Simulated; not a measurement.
# O on SiNi (001), part 2 of 3

Aim: for SiNi, cut and relax a (001) slab, then compare the adsorption sites of O.

DFT PBE, scalar-relativistic, plane waves, PAW.

**5. Start: O, top (Si)**

input.yaml reads:

```yaml
crystal:
  lattice:
    - [3.055283566, 0.0, 0.0]
    - [0.0, 3.2583147222, 0.0]
    - [0.0, 0.0, 26.941752504]
  atoms:
    - { symbol: Si, position: [0.0, 0.0, 0.3154954377] }
    - { symbol: Ni, position: [0.5, 0.5, 0.3479186673] }
    - { symbol: Ni, position: [0.0, 0.0, 0.4030481656] }
    - { symbol: Si, position: [0.5, 0.5, 0.4354713951] }
    - { symbol: Si, position: [0.0, 0.0, 0.4915343025] }
    - { symbol: Ni, position: [0.5, 0.5, 0.5228891944] }
    - { symbol: Ni, position: [0.0, 0.0, 0.5795031379] }
    - { symbol: Si, position: [0.5, 0.5, 0.6107167925] }
    - { symbol: O, position: [0.5, 0.5, 0.6767852489] }
basis:
  ecutwfc: 420
kpoints:
  mp_grid: { grid: [9, 9, 1] }
hamiltonian:
  xc: pbe
scf:
  occupations: { method: gaussian, width: 0.1 }
output:
  forces: true
  eigenvalues: true
relax:
  adjacent_minimum: "off"
  f_tol: 0.03
  max_steps: 70
  constraints: [{ sites: [0, 1, 2, 3] }]
efield:
  axis: 3
  dipole_correction: true
  ramp_width: 0.04
```

Started as:

```
$ dft run input.yaml --threads 2 --pin off --max-ram 5120MiB --backend cpu --events-out ev --progress --plain --runs-dir out
```

The program printed:

```text
Warning: RAYON_NUM_THREADS=2 ignored (pool sized by the plan → 2); use --threads N
[... 4 set-up lines as earlier in the session ...]
Pseudopotential: O, paw, valence charge 6, recommended cutoff 420 eV (normal), O.paw
[... 5 set-up lines as earlier in the session ...]
Crystal: 9 atoms, lattice volume = 268.207 Å³
Basis set: ecut = 420 eV, 5247 PW (Γ), exchange–correlation on 48×48×384 points (8 copies of the dense FFT grid, shifted against one another)
Bands: 57, of which v1, the nominal top of the filled ones, is band 47 counted from 1 (46 counted from 0)
[... 1 set-up line as earlier in the session ...]
Space group: Pmm2 (ITA 25), of the structure as read, at distance tolerance 6.4e-5 Å
k-points: 25 of 81
[... 2 set-up lines as earlier in the session ...]
Non-local potential: O, projectors of the file, l = 0: 2, l = 1: 2, l = 2: 1
[... 3 set-up lines as earlier in the session ...]
PAW one-centre angular grid: O, 110 points (default); XC on 64 Gauss nodes
[... 3 set-up lines as earlier in the session ...]
SCF iter   1: F=—  HF=-26469.336196 eV  |F-HF|=—  |Δ(HF+E_count)|=         —  Δρ=6.74e-3  dr2=1.10e0  ethr=1.77e-3  p=-0.263 e·Å  D=-1.77e-1 V/Å  ΔV_dip=4.78 eV  dr2_dipole=4.50e-1  V_vac-E_F(+/−)=9.32/4.54 eV  ⟨swp⟩=12.6  Hψ=8250  notcnv=0  defer=12
efield: sawtooth ramp at fractional position 0.9761 (placed from the atoms, in the widest stretch of the axis that holds none; the zero of the levels goes with the place), width 0.0400; the density the first Hamiltonian is built on has a dipole p = -0.263 e·Å; the dipole correction subtracts the counter field D = -1.77e-1 V/Å, which shifts the + side's vacuum level by +4.78 eV against the − side's; the planar-averaged density in the ramp window peaks in size at 2.2e-5 e/Å³
preconditioner: auto → LDOS  [metal: Δε(μ)=0.014 eV  Ē_g=6.753 eV  σ=0.100 eV  W_gap=0.08  n_scr=58 (ndim 8)  ℏωp=17.9 eV  f_vac=0.548  D(μ)=5.61/eV (n_scr^D=22)  β→1.0]
SCF iter   2: F=—  HF=-26469.323791 eV  |F-HF|=—  |Δ(HF+E_count)|=   1.24e-2  Δρ=6.98e-3  dr2=9.99e-2  ethr=1.17e-3  p=-0.258 e·Å  D=-1.74e-1 V/Å  ΔV_dip=4.68 eV  dr2_dipole=9.83e-4  V_vac-E_F(+/−)=9.27/4.58 eV  ⟨swp⟩=2.2  Hψ=1811  notcnv=0  defer=77
SCF iter   3: F=—  HF=-26469.316593 eV  |F-HF|=—  |Δ(HF+E_count)|=   7.20e-3  Δρ=4.39e-3  dr2=3.70e-2  ethr=1.06e-4  p=-0.258 e·Å  D=-1.74e-1 V/Å  ΔV_dip=4.69 eV  dr2_dipole=2.84e-3  V_vac-E_F(+/−)=9.27/4.58 eV  ⟨swp⟩=2.3  Hψ=2366  notcnv=0  defer=78
SCF iter   4: F=—  HF=-26469.312547 eV  |F-HF|=—  |Δ(HF+E_count)|=   4.05e-3  Δρ=9.71e-4  dr2=6.80e-3  ethr=3.94e-5  p=-0.258 e·Å  D=-1.74e-1 V/Å  ΔV_dip=4.69 eV  dr2_dipole=2.46e-3  V_vac-E_F(+/−)=9.27/4.58 eV  ⟨swp⟩=2.6  Hψ=2360  notcnv=0  defer=78
SCF iter   5: F=—  HF=-26469.312504 eV  |F-HF|=—  |Δ(HF+E_count)|=   4.38e-5  Δρ=4.52e-4  dr2=1.12e-3  ethr=7.23e-6  p=-0.258 e·Å  D=-1.74e-1 V/Å  ΔV_dip=4.69 eV  dr2_dipole=3.85e-4  V_vac-E_F(+/−)=9.27/4.58 eV  ⟨swp⟩=1.7  Hψ=1833  notcnv=0  defer=61
SCF iter   6: F=—  HF=-26469.312554 eV  |F-HF|=—  |Δ(HF+E_count)|=   5.03e-5  Δρ=2.89e-4  dr2=2.23e-4  ethr=1.19e-6  p=-0.258 e·Å  D=-1.74e-1 V/Å  ΔV_dip=4.69 eV  dr2_dipole=8.10e-6  V_vac-E_F(+/−)=9.27/4.58 eV  ⟨swp⟩=1.4  Hψ=1518  notcnv=0  defer=61
SCF iter   7: F=—  HF=-26469.312571 eV  |F-HF|=—  |Δ(HF+E_count)|=   1.69e-5  Δρ=1.11e-4  dr2=4.19e-5  ethr=2.38e-7  p=-0.258 e·Å  D=-1.74e-1 V/Å  ΔV_dip=4.69 eV  dr2_dipole=4.59e-6  V_vac-E_F(+/−)=9.27/4.58 eV  ⟨swp⟩=2.2  Hψ=2028  notcnv=0  defer=61
SCF iter   8: F=-26469.312573 eV  HF=-26469.312578 eV  |F-HF|=4.91e-6  |Δ(HF+E_count)|=   7.05e-6  Δρ=7.13e-5  dr2=1.16e-5  ethr=2.39e-8  p=-0.258 e·Å  D=-1.74e-1 V/Å  ΔV_dip=4.69 eV  dr2_dipole=9.26e-7  V_vac-E_F(+/−)=9.27/4.58 eV  ⟨swp⟩=15.4  Hψ=7624  notcnv=0
SCF 1 converged in 8 iterations: F = -26469.312573 eV  dr2 = 1.16e-5
relax step   1: F+E_penalty+E_count = -26469.31257293 eV  Δ(F+E_penalty+E_count) = +0.000e0 eV  max|allowed force component| = 5.817e0 eV/Å  Δτ_max = 0.0000 Å  (8 SCF iters, dr2 threshold 2.25e-5 eV, accepted)
Initial density: handed on by an earlier stage of this run
Initial wavefunctions: those handed on with the density
iter 1 solved again at ethr=1.79e-3 eV; its pass at ethr=3.10e-3 eV (dr2=1.68e0 eV) is discarded
SCF iter   1: F=—  HF=-26469.954063 eV  |F-HF|=—  |Δ(HF+E_count)|=         —  Δρ=1.41e-2  dr2=1.76e0  ethr=1.79e-3  p=-0.258 e·Å  D=-1.74e-1 V/Å  ΔV_dip=4.69 eV  dr2_dipole=7.33e-1  V_vac-E_F(+/−)=9.34/4.65 eV  ⟨swp⟩=1.1  Hψ=4614  notcnv=0  defer=82
efield: sawtooth ramp at fractional position 0.9761 (handed on by an earlier solve), width 0.0400; the density the first Hamiltonian is built on has a dipole p = -0.258 e·Å; the dipole correction subtracts the counter field D = -1.74e-1 V/Å, which shifts the + side's vacuum level by +4.69 eV against the − side's; the planar-averaged density in the ramp window peaks in size at 1.8e-5 e/Å³
preconditioner: auto → LDOS  [metal: Δε(μ)=0.014 eV  Ē_g=6.850 eV  σ=0.100 eV  W_gap=0.08  n_scr=58 (ndim 8)  ℏωp=17.9 eV  f_vac=0.552  D(μ)=4.04/eV (n_scr^D=14)  β→1.0]
SCF iter   2: F=—  HF=-26469.865361 eV  |F-HF|=—  |Δ(HF+E_count)|=   8.87e-2  Δρ=3.93e-3  dr2=7.26e-2  ethr=1.79e-3  p=-0.254 e·Å  D=-1.71e-1 V/Å  ΔV_dip=4.61 eV  dr2_dipole=1.50e-2  V_vac-E_F(+/−)=9.18/4.57 eV  ⟨swp⟩=2.0  Hψ=2252  notcnv=0  defer=82
SCF iter   3: F=—  HF=-26469.876096 eV  |F-HF|=—  |Δ(HF+E_count)|=   1.07e-2  Δρ=2.07e-3  dr2=2.08e-2  ethr=7.72e-5  p=-0.258 e·Å  D=-1.74e-1 V/Å  ΔV_dip=4.69 eV  dr2_dipole=6.55e-3  V_vac-E_F(+/−)=9.27/4.57 eV  ⟨swp⟩=2.0  Hψ=2479  notcnv=0  defer=82
SCF iter   4: F=—  HF=-26469.877764 eV  |F-HF|=—  |Δ(HF+E_count)|=   1.67e-3  Δρ=2.84e-3  dr2=1.54e-2  ethr=2.22e-5  p=-0.258 e·Å  D=-1.74e-1 V/Å  ΔV_dip=4.70 eV  dr2_dipole=2.07e-4  V_vac-E_F(+/−)=9.27/4.57 eV  ⟨swp⟩=2.0  Hψ=1954  notcnv=0  defer=82
SCF iter   5: F=—  HF=-26469.876095 eV  |F-HF|=—  |Δ(HF+E_count)|=   1.67e-3  Δρ=3.89e-4  dr2=3.96e-4  ethr=1.64e-5  p=-0.259 e·Å  D=-1.74e-1 V/Å  ΔV_dip=4.70 eV  dr2_dipole=9.16e-7  V_vac-E_F(+/−)=9.27/4.57 eV  ⟨swp⟩=2.1  Hψ=1847  notcnv=0  defer=82
SCF iter   6: F=—  HF=-26469.876128 eV  |F-HF|=—  |Δ(HF+E_count)|=   3.36e-5  Δρ=1.73e-4  dr2=5.79e-5  ethr=1.06e-7  p=-0.258 e·Å  D=-1.74e-1 V/Å  ΔV_dip=4.70 eV  dr2_dipole=1.62e-6  V_vac-E_F(+/−)=9.27/4.57 eV  ⟨swp⟩=14.9  Hψ=9455  notcnv=0
SCF iter   7: F=-26469.876150 eV  HF=-26469.876146 eV  |F-HF|=4.39e-6  |Δ(HF+E_count)|=   1.75e-5  Δρ=8.42e-5  dr2=1.31e-5  ethr=6.16e-8  p=-0.258 e·Å  D=-1.74e-1 V/Å  ΔV_dip=4.70 eV  dr2_dipole=3.39e-8  V_vac-E_F(+/−)=9.27/4.57 eV  ⟨swp⟩=8.8  Hψ=6099  notcnv=0
SCF 2 converged in 7 iterations: F = -26469.876150 eV  dr2 = 1.31e-5
relax step   2: F+E_penalty+E_count = -26469.87615013 eV  Δ(F+E_penalty+E_count) = -5.636e-1 eV  max|allowed force component| = 4.264e0 eV/Å  Δτ_max = 0.0951 Å  (7 SCF iters, dr2 threshold 1.00e-4 eV, accepted)
SCF iter   1: F=—  HF=-26470.097950 eV  |F-HF|=—  |Δ(HF+E_count)|=         —  Δρ=2.74e-2  dr2=4.12e0  ethr=3.10e-3  p=-0.258 e·Å  D=-1.74e-1 V/Å  ΔV_dip=4.70 eV  dr2_dipole=1.34e0  V_vac-E_F(+/−)=9.38/4.68 eV  ⟨swp⟩=4.3  Hψ=4082  notcnv=0  defer=48
efield: sawtooth ramp at fractional position 0.9761 (handed on by an earlier solve), width 0.0400; the density the first Hamiltonian is built on has a dipole p = -0.258 e·Å; the dipole correction subtracts the counter field D = -1.74e-1 V/Å, which shifts the + side's vacuum level by +4.70 eV against the − side's; the planar-averaged density in the ramp window peaks in size at 1.3e-5 e/Å³
preconditioner: auto → LDOS  [metal: Δε(μ)=0.049 eV  Ē_g=7.093 eV  σ=0.100 eV  W_gap=0.27  n_scr=58 (ndim 8)  ℏωp=17.9 eV  f_vac=0.557  D(μ)=3.11/eV (n_scr^D=12)  β→1.0]
SCF iter   2: F=—  HF=-26469.715925 eV  |F-HF|=—  |Δ(HF+E_count)|=   3.82e-1  Δρ=1.43e-2  dr2=8.93e-1  ethr=3.10e-3  p=-0.220 e·Å  D=-1.49e-1 V/Å  ΔV_dip=4.00 eV  dr2_dipole=2.33e-1  V_vac-E_F(+/−)=8.55/4.55 eV  ⟨swp⟩=2.8  Hψ=2660  notcnv=0  defer=81
SCF iter   3: F=—  HF=-26469.671720 eV  |F-HF|=—  |Δ(HF+E_count)|=   4.42e-2  Δρ=3.58e-3  dr2=4.07e-2  ethr=9.50e-4  p=-0.248 e·Å  D=-1.67e-1 V/Å  ΔV_dip=4.51 eV  dr2_dipole=7.44e-3  V_vac-E_F(+/−)=9.08/4.57 eV  ⟨swp⟩=2.5  Hψ=2368  notcnv=0  defer=85
SCF iter   4: F=—  HF=-26469.673143 eV  |F-HF|=—  |Δ(HF+E_count)|=   1.42e-3  Δρ=4.33e-3  dr2=3.51e-2  ethr=4.33e-5  p=-0.250 e·Å  D=-1.69e-1 V/Å  ΔV_dip=4.55 eV  dr2_dipole=1.48e-5  V_vac-E_F(+/−)=9.11/4.57 eV  ⟨swp⟩=2.1  Hψ=2433  notcnv=0  defer=84
SCF iter   5: F=—  HF=-26469.670226 eV  |F-HF|=—  |Δ(HF+E_count)|=   2.92e-3  Δρ=7.35e-4  dr2=1.89e-3  ethr=3.73e-5  p=-0.250 e·Å  D=-1.69e-1 V/Å  ΔV_dip=4.55 eV  dr2_dipole=4.04e-5  V_vac-E_F(+/−)=9.12/4.56 eV  ⟨swp⟩=2.0  Hψ=1888  notcnv=0  defer=84
SCF iter   6: F=—  HF=-26469.670228 eV  |F-HF|=—  |Δ(HF+E_count)|=   2.66e-6  Δρ=5.02e-4  dr2=4.36e-4  ethr=2.01e-6  p=-0.251 e·Å  D=-1.69e-1 V/Å  ΔV_dip=4.56 eV  dr2_dipole=1.10e-7  V_vac-E_F(+/−)=9.12/4.56 eV  ⟨swp⟩=3.1  Hψ=2410  notcnv=0  defer=83
SCF iter   7: F=—  HF=-26469.670290 eV  |F-HF|=—  |Δ(HF+E_count)|=   6.13e-5  Δρ=1.68e-4  dr2=5.32e-5  ethr=1.06e-7  p=-0.251 e·Å  D=-1.69e-1 V/Å  ΔV_dip=4.55 eV  dr2_dipole=3.57e-11  V_vac-E_F(+/−)=9.12/4.56 eV  ⟨swp⟩=15.6  Hψ=8427  notcnv=0
SCF iter   8: F=-26469.670353 eV  HF=-26469.670339 eV  |F-HF|=1.46e-5  |Δ(HF+E_count)|=   4.87e-5  Δρ=7.10e-5  dr2=1.05e-5  ethr=5.66e-8  p=-0.250 e·Å  D=-1.69e-1 V/Å  ΔV_dip=4.55 eV  dr2_dipole=5.34e-7  V_vac-E_F(+/−)=9.12/4.56 eV  ⟨swp⟩=8.4  Hψ=5748  notcnv=0
SCF 3 converged in 8 iterations: F = -26469.670353 eV  dr2 = 1.05e-5
relax step   3: F+E_penalty+E_count = -26469.67035310 eV  Δ(F+E_penalty+E_count) = +2.058e-1 eV  max|allowed force component| = 8.986e0 eV/Å  Δτ_max = 0.1994 Å  (8 SCF iters, dr2 threshold 1.00e-4 eV, rejected (line search))
[... 17 lines left out ...]
relax step   4: F+E_penalty+E_count = -26470.17414806 eV  Δ(F+E_penalty+E_count) = -2.980e-1 eV  max|allowed force component| = 4.982e-1 eV/Å  Δτ_max = 0.0889 Å  (12 SCF iters, accepted)
[... 9 lines left out ...]
relax step   5: F+E_penalty+E_count = -26470.17734949 eV  Δ(F+E_penalty+E_count) = -3.201e-3 eV  max|allowed force component| = 1.204e-1 eV/Å  Δτ_max = 0.0161 Å  (6 SCF iters, dr2 threshold 1.55e-5 eV, accepted)
[... 9 lines left out ...]
relax step   6: F+E_penalty+E_count = -26470.17752960 eV  Δ(F+E_penalty+E_count) = -1.801e-4 eV  max|allowed force component| = 5.318e-3 eV/Å  Δτ_max = 0.0023 Å  (6 SCF iters, dr2 threshold 9.06e-7 eV, accepted)
iter 1 solved again at ethr=2.80e-10 eV; its pass at ethr=3.10e-3 eV (dr2=2.63e-7 eV) is discarded
SCF iter   1: F=—  HF=-26470.177616 eV  |F-HF|=—  |Δ(HF+E_count)|=         —  Δρ=1.03e-5  dr2=2.61e-7  ethr=2.80e-10  p=-0.257 e·Å  D=-1.74e-1 V/Å  ΔV_dip=4.68 eV  dr2_dipole=2.39e-9  V_vac-E_F(+/−)=9.25/4.57 eV  ⟨swp⟩=2.0  Hψ=3662  notcnv=0
efield: sawtooth ramp at fractional position 0.9761 (handed on by an earlier solve), width 0.0400; the density the first Hamiltonian is built on has a dipole p = -0.257 e·Å; the dipole correction subtracts the counter field D = -1.74e-1 V/Å, which shifts the + side's vacuum level by +4.68 eV against the − side's; the planar-averaged density in the ramp window peaks in size at 1.1e-5 e/Å³
preconditioner: auto → LDOS  [metal: Δε(μ)=0.032 eV  Ē_g=6.900 eV  σ=0.100 eV  W_gap=0.18  n_scr=58 (ndim 8)  ℏωp=17.9 eV  f_vac=0.555  D(μ)=4.11/eV (n_scr^D=14)  β→1.0]
SCF iter   2: F=—  HF=-26470.177530 eV  |F-HF|=—  |Δ(HF+E_count)|=   8.64e-5  Δρ=2.59e-5  dr2=1.26e-6  ethr=2.78e-10  p=-0.257 e·Å  D=-1.74e-1 V/Å  ΔV_dip=4.68 eV  dr2_dipole=9.92e-9  V_vac-E_F(+/−)=9.25/4.57 eV  ⟨swp⟩=3.0  Hψ=2850  notcnv=0
SCF iter   3: F=-26470.177530 eV  HF=-26470.177530 eV  |F-HF|=1.06e-9  |Δ(HF+E_count)|=   1.12e-7  Δρ=5.28e-6  dr2=5.95e-8  ethr=1.06e-10  p=-0.257 e·Å  D=-1.74e-1 V/Å  ΔV_dip=4.68 eV  dr2_dipole=1.39e-9  V_vac-E_F(+/−)=9.25/4.57 eV  ⟨swp⟩=7.4  Hψ=7652  notcnv=0
SCF 7 converged in 3 iterations: F = -26470.177530 eV  dr2 = 5.95e-8
relax step   7: F+E_penalty+E_count = -26470.17752979 eV  Δ(F+E_penalty+E_count) = -1.936e-7 eV  max|allowed force component| = 5.137e-3 eV/Å  Δτ_max = 0.0000 Å  (3 SCF iters, accepted)
SCF converged after 3 iterations
Free energy (F): -26470.177530 eV
Harris-Foulkes:  -26470.177530 eV  (|F-HF|=1.06e-9)
Internal energy: -26470.156986 eV  (E = F + TS)
E sigma→0 (E₀):  -26470.167258 eV
Entropy (-TS):   -0.020544 eV (-2.283 meV/atom)
Fermi energy:    1.159327 eV
Dipole field:    D = -0.173680 V/Å  (p = -0.257430 e·Å, saw-weighted, corrected)
Work function:   Φ+ = 9.2472 eV   Φ− = 4.5679 eV
Levels:          The Fermi level and band energies are counted from a zero that moves with the ramp; work functions are not
--- Per-component energies (eV) ---
  E_band       = -2501.937263
  E_kinetic    = 1478.276173
  E_local      = -164678.806535  (includes V_loc(G=0)·N_el)
  E_nonlocal   = 2699.218985
  E_hartree    = 80447.935228
  E_xc         = -636.398168
  E_vxc        = -722.033518  (∫ρ·V_xc dr)
  E_paw        = -8737.187555  (= ΣΔE_a)
  E_vpaw       = -2165.512461  (= ΣTr[D̂ρ^β])
  E_aug_tail   = 0.004534  (compensation charges beyond the density's cutoff)
  E_efield     = 0.022355  (sawtooth field / dipole correction)
  E_vefield    = -8.910264  (∫n·V_field dr)
  E_ewald      = 62956.777997
  E_smearing   = -0.020544  (= −TS)
  E_closure    = 0.000000  (closes the sum)
  Σ components = -26470.177530   (vs F -26470.177530, Δ=0.00e0)
--- Forces (eV/Å), atoms counted from 1 ---
  atom   1  Si     0.00000000     0.00000000     0.02891884
  atom   2  Ni     0.00000000     0.00000000    -0.02459967
  atom   3  Ni     0.00000000     0.00000000     0.32252449
  atom   4  Si     0.00000000     0.00000000    -0.32675453
  atom   5  Si     0.00000000     0.00000000     0.00172581
  atom   6  Ni     0.00000000     0.00000000     0.00207587
  atom   7  Ni     0.00000000     0.00000000    -0.00495235
  atom   8  Si     0.00000000     0.00000000    -0.00403041
  atom   9  O      0.00000000     0.00000000     0.00513653
  max |Σ_I F_I| component: 4.46e-5 eV/Å
--- Band table (eV; the first three rows and the last of 25) ---
  k-point 0: bands = ["-102.6643", "-102.5995", "-102.2856", "-102.1443", "-63.1985", "-63.1166", "-63.0284", "-62.9770", "-62.9770", "-62.9264", "-62.7281", "-62.6795", "-62.6776", "-62.6056", "-62.5438", "-62.5322", "-16.4737", "-12.2000", "-9.6412", "-8.7373", "-7.2292", "-4.4396", "-2.9042", "-2.6227", "-2.5111", "-2.4566", "-2.2560", "-1.7044", "-1.4569", "-1.3818", "-1.3497", "-1.2523", "-1.2469", "-1.2268", "-1.1633", "-1.1213", "-1.0594", "-0.9149", "-0.8269", "-0.5502", "-0.5164", "-0.3534", "-0.1905", "-0.0382", "0.3131", "1.2073", "1.5959", "2.5146", "3.0663", "4.0428", "4.1293", "4.6171", "4.6518", "5.7574", "5.9269", "6.1055", "6.2958"]
  k-point 1: bands = ["-102.6643", "-102.5995", "-102.2856", "-102.1443", "-63.1985", "-63.1166", "-63.0290", "-62.9776", "-62.9768", "-62.9263", "-62.7280", "-62.6800", "-62.6776", "-62.6062", "-62.5439", "-62.5320", "-16.4535", "-12.0341", "-9.4746", "-8.5858", "-7.1147", "-4.3517", "-3.2317", "-2.7224", "-2.5212", "-2.4695", "-2.3187", "-1.7754", "-1.5202", "-1.5096", "-1.4195", "-1.3891", "-1.3797", "-1.2953", "-1.2487", "-0.9731", "-0.8463", "-0.8279", "-0.7167", "-0.7087", "-0.5853", "-0.4504", "-0.4216", "0.1168", "0.3553", "0.4941", "1.7453", "2.1650", "2.7557", "3.2696", "4.2827", "4.9313", "5.2221", "5.6340", "5.9820", "6.1067", "6.4448"]
  k-point 2: bands = ["-102.6642", "-102.5994", "-102.2856", "-102.1443", "-63.1985", "-63.1167", "-63.0305", "-62.9790", "-62.9766", "-62.9260", "-62.7276", "-62.6815", "-62.6777", "-62.6076", "-62.5440", "-62.5317", "-16.4017", "-11.5402", "-8.9854", "-8.1437", "-6.8370", "-4.4937", "-4.1413", "-2.7911", "-2.7377", "-2.5618", "-2.3006", "-1.9254", "-1.8155", "-1.7224", "-1.6902", "-1.4947", "-1.4471", "-1.4054", "-1.2963", "-1.0480", "-0.8264", "-0.7962", "-0.7408", "-0.5863", "-0.5625", "-0.5617", "-0.5010", "-0.2325", "0.2684", "0.4104", "0.6872", "1.8246", "2.0166", "3.3736", "3.9771", "4.8319", "5.6698", "6.0130", "6.3827", "6.6381", "6.7693"]
  k-point 24: bands = ["-102.6636", "-102.5987", "-102.2850", "-102.1437", "-63.1970", "-63.1152", "-63.0323", "-62.9875", "-62.9809", "-62.9373", "-62.7272", "-62.6872", "-62.6827", "-62.6087", "-62.5534", "-62.5312", "-16.0653", "-7.1111", "-6.4190", "-5.7195", "-5.2798", "-5.2227", "-4.8421", "-3.1014", "-2.9170", "-2.8858", "-2.7973", "-2.6271", "-2.5318", "-2.1564", "-2.1411", "-2.0771", "-2.0509", "-1.8198", "-1.7860", "-1.5812", "-0.6932", "-0.6510", "-0.5701", "-0.5453", "-0.3258", "-0.2782", "-0.2437", "-0.1769", "-0.1485", "0.0590", "0.4415", "1.4880", "1.7379", "2.1385", "2.3938", "2.6041", "2.8830", "3.0976", "3.2777", "3.4595", "4.3261"]
--- Relaxed structure (7 steps of the walk, 6 accepted, 0 SCFs on fresh bases) ---
  F+E_penalty+E_count = -26470.17752979 eV   max|allowed force component| = 5.137e-3 eV/Å
  atoms:
    - { symbol: Si, position: [0.0, 0.0, 0.3154954377] }
    - { symbol: Ni, position: [0.5, 0.5, 0.3479186673] }
    - { symbol: Ni, position: [0.0, 0.0, 0.4030481656] }
    - { symbol: Si, position: [0.5, 0.5, 0.43547139510000005] }
    - { symbol: Si, position: [0.0, 0.0, 0.49081420733454484] }
    - { symbol: Ni, position: [0.5, 0.5, 0.5229021930152077] }
    - { symbol: Ni, position: [0.0, 0.0, 0.5755366532797224] }
    - { symbol: Si, position: [0.5, 0.5, 0.6123241872106207] }
    - { symbol: O, position: [0.5, 0.5, 0.6696179218046896] }
```

It took 2.6 min on 2 threads of Arm Neoverse V2, shared host; peak memory 0.68 GiB.

The steps of the relaxation:

| step | E - E(step 1) (eV/cell) | largest force component (eV/Å) |
| --- | --- | --- |
| 1 | 0.0000 | 5.8169 |
| 2 | -0.5636 | 4.2645 |
| 3 | -0.3578 | 8.9864 |
| 4 | -0.8616 | 0.4982 |
| 5 | -0.8648 | 0.1204 |
| 6 | -0.8650 | 0.0053 |
| 7 | -0.8650 | 0.0051 |

Step 1 is the start. Step 3 was tried and not accepted.

This gives work function 9.25 eV (top face), 4.57 eV (bottom face); dipole along +c -0.257 e·Å per cell.

**6. A run with other settings**

input.yaml reads:

```yaml
crystal:
  lattice:
    - [3.055283566, 0.0, 0.0]
    - [0.0, 3.2583147222, 0.0]
    - [0.0, 0.0, 26.941752504]
  atoms:
    - { symbol: Xx, position: [0.0, 0.0, 0.3154954377] }
    - { symbol: Ni, position: [0.5, 0.5, 0.3479186673] }
    - { symbol: Ni, position: [0.0, 0.0, 0.4030481656] }
    - { symbol: Si, position: [0.5, 0.5, 0.4354713951] }
    - { symbol: Si, position: [0.0, 0.0, 0.4908142073] }
    - { symbol: Ni, position: [0.5, 0.5, 0.522902193] }
    - { symbol: Ni, position: [0.0, 0.0, 0.5755366533] }
    - { symbol: Si, position: [0.5, 0.5, 0.6123241872] }
    - { symbol: O, position: [0.5, 0.5, 0.6696179218] }
basis:
  ecutwfc: 420
kpoints:
  mp_grid: { grid: [9, 9, 1] }
hamiltonian:
  xc: pbe
scf:
  occupations: { method: gaussian, width: 0.1 }
  max_iter: 60
output:
  forces: true
  eigenvalues: true
efield:
  axis: 3
  dipole_correction: true
  ramp_width: 0.04
```

Started as:

```
$ dft run input.yaml --threads 2 --pin off --max-ram 5120MiB --backend cpu --events-out ev --progress --plain --runs-dir out
```

The program printed:

```text
Error: YAML parse error: error: line 7 column 17: `Xx` is not an element symbol (H … Og, case-exact)
 --> <input>:7:17
  |
5 |     - [0.0, 0.0, 26.941752504]
6 |   atoms:
7 |     - { symbol: Xx, position: [0.0, 0.0, 0.3154954377] }
  |                 ^ `Xx` is not an element symbol (H … Og, case-exact)
8 |     - { symbol: Ni, position: [0.5, 0.5, 0.3479186673] }
9 |     - { symbol: Ni, position: [0.0, 0.0, 0.4030481656] }
  |
```

Wall time 0.02 s (2 threads of Arm Neoverse V2, shared host); peak memory 0.02 GiB.

(Part 2 of 3 ends here.)
